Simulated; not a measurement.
**BGeC (doublet): correlated methods under varied settings at a displaced geometry (v2)**

Aim: run BGeC (doublet) at one geometry under a spread of methods and options, and see what each costs and gives.

The runs use an electronic-structure code, Gaussian basis; the settings change from run to run.

23 further runs of the same task are left out: 12 that didn't finish, 11 set aside as unsound or not needed.

**1. The geometry**

The geometry is a PBE0/def2-TZVP stationary point (not a proven minimum) with its atoms shifted at random (size 0.100 Å). No spin-orbit coupling is included. The filled d shell of Ge may be among the frozen orbitals whatever the setting's name suggests; the logs give the count.

3 atoms, charge 0, spin multiplicity 2.

Atoms are counted from 1 here; the program's logs count them from 0.

Bond lengths: B1–Ge2 1.885 Å, Ge2–C3 1.836 Å. Angles: B1–Ge2–C3 172.5°.

**2. CCSD(T)/cc-pVDZ**

Input file in.yaml:

```yaml
crystal:
  periodic: [false, false, false]
  atoms:
    - {symbol: B, position_ang: [0.084376, 0.005225, 1.863133]}
    - {symbol: Ge, position_ang: [-0.080498, 0.013599, -0.014376]}
    - {symbol: C, position_ang: [-0.003878, -0.018825, -1.848757]}
basis:
  gaussian: {orbitals: cc-pVDZ}
magnetization: {spin_polarized: false, initial_magnetization: 1}
hamiltonian: {xc: {name: PBE0}}
correlation: {method: ccsd_t, electrons: outside_noble_gas}
```

Command:

```console
$ dft run in.yaml --threads 1 --pin off --events-out ev --progress --plain --max-ram 2393MiB
```

Standard output (excerpt; [...] marks lines left out):

```text
Functional definition: PBE0
  name "PBE0"
  cite "Adamo & Barone, J. Chem. Phys. 110, 6158 (1999) doi:10.1063/1.478522"
  cite "Perdew, Burke & Ernzerhof, Phys. Rev. Lett. 77, 3865 (1996) doi:10.1103/PhysRevLett.77.3865"
  parent pbe
[...]
595 factors; integrals over basis functions are off by at most 1.0e-3 eV
[...]
mean field -58211.42285225 eV, -2139.2303327007 hartree, gradient 6.7e-6 eV, S^2 0.750000; 6 other end points of the search recorded, 0 dependent functions left out
unrestricted determinant -58167.01538603 eV, -2137.5983884175 hartree, S^2 2.7534
16 core orbitals not correlated: weight in the atoms' cores, before any rotation towards them, 0.997 or more for the frozen orbitals, at most 0.001 for the correlated occupied ones
reference -58163.62280956 eV, -2137.4737135316 hartree; 6, 5 occupied and 33, 34 virtual orbitals, 595 factors
second order -11.13165324 eV of doubles, -0.57952272 eV of singles
cycle   1  -7.17600677 eV  change     3.7e0 eV  update   4.2e-1
[...]
cycle  27  -9.40624177 eV  change   -3.2e-6 eV  update   4.7e-6
perturbative correction -1.35611284 eV, -0.0498362278 hartree
WARN: the results are in doubt because among natural orbitals full CI differs from the method by -0.157 eV
Total energy: -58174.38516417 eV, -2137.8692227686 hartree
In doubt: among natural orbitals full CI differs from the method by -0.157 eV
```

It took 8 s on 1 thread of Arm Neoverse V2, shared host.

From the report: correlation -10.7624 eV; T1 0.056; largest double amplitude 0.16. The orbitals are Kohn-Sham ones, so correlation energy and T1 don't compare with those on Hartree-Fock orbitals. The program marks this result as in doubt; its last lines say why.

**3. MP2 on UHF/cc-pVDZ**

Input file in.yaml:

```yaml
crystal:
  periodic: [false, false, false]
  atoms:
    - {symbol: B, position_ang: [0.084376, 0.005225, 1.863133]}
    - {symbol: Ge, position_ang: [-0.080498, 0.013599, -0.014376]}
    - {symbol: C, position_ang: [-0.003878, -0.018825, -1.848757]}
basis:
  gaussian: {orbitals: cc-pVDZ}
magnetization: {spin_polarized: true, initial_magnetization: 1}
correlation: {method: mp2, electrons: outside_noble_gas}
accuracy: high
output: {forces: true}
```

Launched as before.

Standard output (excerpt; [...] marks lines left out):

```text
Functional definition: HF
  name "HF"
  cite "Fock, Z. Phys. 61, 126 (1930) doi:10.1007/BF01340294"
  parent pbe
[...]
1094 factors; integrals over basis functions are off by at most 4.4e-9 eV
[...]
mean field -58167.05929915 eV, -2137.6000021950 hartree, gradient 1.7e-8 eV, S^2 2.444502; 24 other end points of the search recorded, 0 dependent functions left out
16 core orbitals not correlated: weight in the atoms' cores, before any rotation towards them, 0.998 or more for the frozen orbitals, at most 0.001 for the correlated occupied ones
reference -58167.05929915 eV, -2137.6000021950 hartree; 6, 5 occupied and 33, 34 virtual orbitals, 1094 factors
second order -5.34401814 eV of doubles, -0.00000000 eV of singles
[...]
Total energy: -58172.40331729 eV, -2137.7963912392 hartree
Atom 0 at     0.084376     0.005225     1.863133 Å, force     0.015131     0.002467     0.479275 eV/Å
Atom 1 at    -0.080498     0.013599    -0.014376 Å, force    -0.012075     0.003202     0.108108 eV/Å
Atom 2 at    -0.003878    -0.018825    -1.848757 Å, force    -0.003056    -0.005669    -0.587384 eV/Å
Dipole moment:    -0.032944     0.010605     0.472216 e Å
```

Run time: 23 s. Hardware: 1 thread of Arm Neoverse V2, shared host.

From the report: ⟨S²⟩ of the determinant 2.445 (pure doublet: 0.75). The determinant is far from a pure spin state, so its energy mixes those of several spin states (harmless only where they are near-degenerate, as at dissociation).

**4. NEVPT2(7,4)/cc-pVDZ**

Input file in.yaml:

```yaml
crystal:
  periodic: [false, false, false]
  atoms:
    - {symbol: B, position_ang: [0.084376, 0.005225, 1.863133]}
    - {symbol: Ge, position_ang: [-0.080498, 0.013599, -0.014376]}
    - {symbol: C, position_ang: [-0.003878, -0.018825, -1.848757]}
basis:
  gaussian: {orbitals: cc-pVDZ}
magnetization: {spin_polarized: false, initial_magnetization: 1}
correlation: {method: sc_nevpt2, electrons: outside_noble_gas, active_space: {window: {electrons: 7, orbitals: 4}}}
scf: {lower_state_search: full}
```

Same command.

Standard output (excerpt; [...] marks lines left out):

```text
Functional definition: HF
  name "HF"
  cite "Fock, Z. Phys. 61, 126 (1930) doi:10.1007/BF01340294"
  parent pbe
[...]
595 factors; integrals over basis functions are off by at most 1.0e-3 eV
[...]
mean field -58164.95585868 eV, -2137.5227021832 hartree, gradient 1.6e-6 eV, S^2 0.750000; 25 other end points of the search recorded, 0 dependent functions left out
reference -58164.95585868 eV, -2137.5227021832 hartree; 22, 21 occupied and 33, 34 virtual orbitals, 595 factors
state -58164.95585868 eV, -2137.5227021832 hartree
state -58164.95585868 eV, -2137.5227021832 hartree; corrected -58170.73410089 eV, -2137.7350486679 hartree
state -58164.75144580 eV, -2137.5151901486 hartree
state -58164.75144580 eV, -2137.5151901486 hartree; corrected -58171.21058485 eV, -2137.7525591306 hartree
state -58164.75144580 eV, -2137.5151901486 hartree; corrected -58171.21058485 eV, -2137.7525591306 hartree
the orbitals are reached from a further start. From the first start the search ends at -58164.95585868 eV, -2137.5227021832 hartree
WARN: 3 active orbitals are nearly empty or full. The corrections depend on them more than the energy does, and are more stable in an active space without them
WARN: the results are in doubt because another end's mean lies 0.204 eV lower, and its corrected mean 0.476 eV higher
Total energy: -58171.21058485 eV, -2137.7525591306 hartree
In doubt: another end's mean lies 0.204 eV lower, and its corrected mean 0.476 eV higher
```

Run time: 35 s. Hardware: 1 thread of Arm Neoverse V2, shared host.

From the report: 3 determinants; active occupations 2.00, 2.00, 2.00, 1.00. Mind the lines of doubt at the end of the log.

**5. BCCD(T) on ROHF/def2-SVP**

Input file in.yaml:

```yaml
crystal:
  periodic: [false, false, false]
  atoms:
    - {symbol: B, position_ang: [0.084376, 0.005225, 1.863133]}
    - {symbol: Ge, position_ang: [-0.080498, 0.013599, -0.014376]}
    - {symbol: C, position_ang: [-0.003878, -0.018825, -1.848757]}
basis:
  gaussian: {orbitals: def2-SVP}
magnetization: {spin_polarized: false, initial_magnetization: 1}
hamiltonian: {pseudopotentials: {relativity: none}}
correlation: {method: bccd_t, electrons: outside_noble_gas}
accuracy: high
scf: {lower_state_search: light}
```

The command is unchanged.

Standard output (excerpt; [...] marks lines left out):

```text
Functional definition: HF
  name "HF"
  cite "Fock, Z. Phys. 61, 126 (1930) doi:10.1007/BF01340294"
  parent pbe
[...]
1124 factors; integrals over basis functions are off by at most 4.3e-9 eV
[...]
mean field -58156.77586490 eV, -2137.2220929564 hartree, gradient 2.3e-8 eV, S^2 0.750000; 27 other end points of the search recorded, 0 dependent functions left out
[...]
determinant -58156.77586490 eV, -2137.2220929564 hartree, with singles and doubles -58164.63795511 eV, -2137.5110194426 hartree
determinant -58156.76745897 eV, -2137.2217840443 hartree, with singles and doubles -58164.64226208 eV, -2137.5111777209 hartree
determinant -58156.65307815 eV, -2137.2175806266 hartree, with singles and doubles -58165.20418307 eV, -2137.5318279364 hartree
determinant -58156.63475019 eV, -2137.2169070868 hartree, with singles and doubles -58165.21519677 eV, -2137.5322326825 hartree
[...]
determinant -58156.63475019 eV, -2137.2169070868 hartree, with singles and doubles -58165.27866301 eV, -2137.5345650236 hartree
determinant -58156.47695123 eV, -2137.2111080819 hartree, with singles and doubles -58165.22394886 eV, -2137.5325543156 hartree
unrestricted determinant -58159.00823390 eV, -2137.3041310041 hartree, S^2 2.8019
16 core orbitals not correlated: weight in the atoms' cores, before any rotation towards them, 0.998 or more for the frozen orbitals, at most 0.002 for the correlated occupied ones
reference -58156.47695123 eV, -2137.2111080819 hartree; 6, 5 occupied and 38, 39 virtual orbitals, 1124 factors
second order -8.64224448 eV of doubles, -0.04026195 eV of singles
cycle   1  -8.09280797 eV  change    6.5e-1 eV  update   1.1e-1
[...]
cycle  47  -8.90931301 eV  change  -6.3e-10 eV  update  6.0e-10
perturbative correction -0.73845840 eV, -0.0271378456 hartree
WARN: the results are in doubt because among natural orbitals full CI differs from the method by -0.100 eV
Total energy: -58166.12472264 eV, -2137.5656571417 hartree
In doubt: among natural orbitals full CI differs from the method by -0.100 eV
```

It took 1.8 min on 1 thread of Arm Neoverse V2, shared host; peak memory 0.27 GiB.

From the report: correlation -9.6478 eV; largest double amplitude 0.09. The program marks this result as in doubt; its last lines say why.

**6. BCCD(T) on UHF/cc-pVDZ**

Input file in.yaml:

```yaml
crystal:
  periodic: [false, false, false]
  atoms:
    - {symbol: B, position_ang: [0.084376, 0.005225, 1.863133]}
    - {symbol: Ge, position_ang: [-0.080498, 0.013599, -0.014376]}
    - {symbol: C, position_ang: [-0.003878, -0.018825, -1.848757]}
basis:
  gaussian: {orbitals: cc-pVDZ, point_charges: [{charge: -0.50, position_ang: [4.525, -0.682, -0.961]}]}
magnetization: {spin_polarized: true, initial_magnetization: 1}
correlation: {method: bccd_t, electrons: valence}
output: {forces: true}
```

The command is unchanged.

Standard output (excerpt; [...] marks lines left out):

```text
Functional definition: HF
  name "HF"
  cite "Fock, Z. Phys. 61, 126 (1930) doi:10.1007/BF01340294"
  parent pbe
[...]
595 factors; integrals over basis functions are off by at most 1.0e-3 eV
[...]
mean field -58167.09394653 eV, -2137.6012754627 hartree, gradient 2.4e-6 eV, S^2 2.454216; 27 other end points of the search recorded, 0 dependent functions left out
determinant -58167.09394653 eV, -2137.6012754627 hartree, with singles and doubles -58174.19290396 eV, -2137.8621573362 hartree
determinant -58167.07106921 eV, -2137.6004347366 hartree, with singles and doubles -58173.91184988 eV, -2137.8518287895 hartree
determinant -58166.40711259 eV, -2137.5760347810 hartree, with singles and doubles -58173.37642893 eV, -2137.8321524326 hartree
determinant -58166.38042235 eV, -2137.5750539326 hartree, with singles and doubles -58173.70703695 eV, -2137.8443020530 hartree
[...]
reference -58167.09394653 eV, -2137.6012754627 hartree; 11, 10 occupied and 33, 34 virtual orbitals, 595 factors
second order -5.89107684 eV of doubles, -0.00000000 eV of singles
cycle   1  -6.97300555 eV  change    1.9e-1 eV  update   8.0e-2
[...]
cycle  25  -7.00188679 eV  change   -4.6e-7 eV  update   4.6e-7
perturbative correction -0.78475350 eV, -0.0288391592 hartree
WARN: the results are in doubt because among natural orbitals full CI differs from the method by -0.116 eV
[...]
Total energy: -58174.88058682 eV, -2137.8874292154 hartree
Atom 0 at     0.084376     0.005225     1.863133 Å, force     0.114939    -0.008365     1.065540 eV/Å
Atom 1 at    -0.080498     0.013599    -0.014376 Å, force    -0.057277    -0.003124    -1.358784 eV/Å
Atom 2 at    -0.003878    -0.018825    -1.848757 Å, force    -0.047482     0.009688     0.267987 eV/Å
Dipole moment:     0.082620    -0.007995     0.377230 e Å
In doubt: among natural orbitals full CI differs from the method by -0.116 eV
```

Wall time 83 s (1 thread of Arm Neoverse V2, shared host); peak memory 0.3 GiB.

From the report: ⟨S²⟩ of the determinant 2.454 (pure doublet: 0.75); correlation -7.7866 eV; largest double amplitude 0.09. The determinant is far from a pure spin state, so its energy mixes those of several spin states (harmless only where they are near-degenerate, as at dissociation). Mind the lines of doubt at the end of the log.

**7. All runs side by side**

 † marks a result that the program doubts.

| level | correlated | functions | energy (eV) | time |
| --- | --- | --- | --- | --- |
| CCSD(T)/cc-pVDZ (on PBE0 orbitals) † | outside noble gas | 55 | -58174.3852 | 8 s |
| MP2 on UHF/cc-pVDZ | outside noble gas | 55 | -58172.4033 | 23 s |
| NEVPT2(7,4)/cc-pVDZ † | outside noble gas | 55 | -58171.2106 | 35 s |
| BCCD(T) on ROHF/def2-SVP † | outside noble gas | 60 | -58166.1247 | 1.8 min |
| BCCD(T) on UHF/cc-pVDZ (beside a point charge) † | valence | 55 | -58174.8806 | 83 s |

**8. Outcome**

| quantity | value |
| --- | --- |
| runs | 5 |
| quickest | CCSD(T)/cc-pVDZ (on PBE0 orbitals) †, 8 s |
| slowest | BCCD(T) on ROHF/def2-SVP †, 1.8 min |

**Reading.** Total energies in different bases, with other cores or another treatment of relativity can't be set against each other. BCCD(T) on ROHF/def2-SVP † took 13 times as long as CCSD(T)/cc-pVDZ (on PBE0 orbitals) †; the jobs differ in more than the method.
